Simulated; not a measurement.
ThGa₂, space group P6/mmm, a frozen displacement of one atom

Program: the DFT code, driven from Python.

The cells in order, each with its output:

```python
import dft as az
from ase import Atoms
import numpy as np
```

```python
atoms = Atoms(
    ['Th', 'Ga', 'Ga'],
    scaled_positions=[
        (0.0, 0.0, 0.0),
        (1 / 3, 2 / 3, 0.5),
        (2 / 3, 1 / 3, 0.5),
    ],
    cell=[
        (4.249, 0.0, 0.0),
        (-2.1245, 3.67974, 0.0),
        (0.0, 0.0, 4.253),
    ],
    pbc=True,
)
thga2 = az.Crystal.from_ase(atoms)
```

```python
inverse = np.linalg.inv(np.array(thga2.lattice.vectors))
home = np.array(thga2.sites[0].position)
values = np.linspace(-0.05, 0.05, 5)
energies, pulls = [], []
for shift in values:
    moved = thga2.move(0, to=home + shift * inverse[2])
    calculation = (
        moved.calculation()
        .accuracy('medium')
        .kpoints(5, 5, 4, center='monkhorst-pack')
        .basis(24 * az.Ha, density_ratio=4)
        .occupations('Marzari-Vanderbilt', width=0.2)
        .functional('r2SCAN')
        .mixing('anderson')
        .scf(max_iterations=60, extra_bands=6)
        .forces()
    )
    report = calculation.run(threads=1).report
    energies.append(report['free_energy_ev'])
    pulls.append(report['forces_ev_ang'][0][2])

# the force is minus the slope of the free energy
print('shift (A)   dE (eV)   force along z (eV/A)')
for shift, e, f in zip(values, energies, pulls):
    print(f'{shift:8.3f} {e - energies[2]:10.5f} {f:12.4f}')
print(f'stiffness from energies {2 * np.polyfit(values, energies, 2)[0]:.3f}, from forces {-np.polyfit(values, pulls, 1)[0]:.3f} eV/A^2')
```

    shift (A)   dE (eV)   force along z (eV/A)
      -0.050    0.00808       0.3232
      -0.025    0.00202       0.1617
       0.000    0.00000       0.0000
       0.025    0.00202      -0.1617
       0.050    0.00808      -0.3232
    stiffness from energies 6.465, from forces 6.464 eV/A^2

The curvature of the energy gives 6.465 eV/Å² and the slope of the force 6.464 eV/Å², a positive curvature.

What to keep in mind:
- These settings explore the input space; cutoff and mesh may be short of convergence.
- For a metal this k-point mesh is coarse: on a finer one energies can move by several to tens of meV an atom and pressures by half a GPa or more, differences at one mesh by less.
- In a metal a curvature from energy changes of a few meV or less hangs on mesh and smearing, in size and even in sign.
- Spin-orbit coupling, which matters for elements this heavy, is left out.
- The structure is a deposited one; some such entries were measured under pressure or heat, so a shift against it needn't be the functional's error alone.
- All periodic images of the atom move with it, so the curvature is one diagonal element of the zone-centre force constants and no normal mode; a positive value doesn't exclude soft modes in which several atoms move.
- Timing: 33 s on 1 thread of Arm Neoverse V1, with other jobs on the host, peak memory 0.64 GiB.
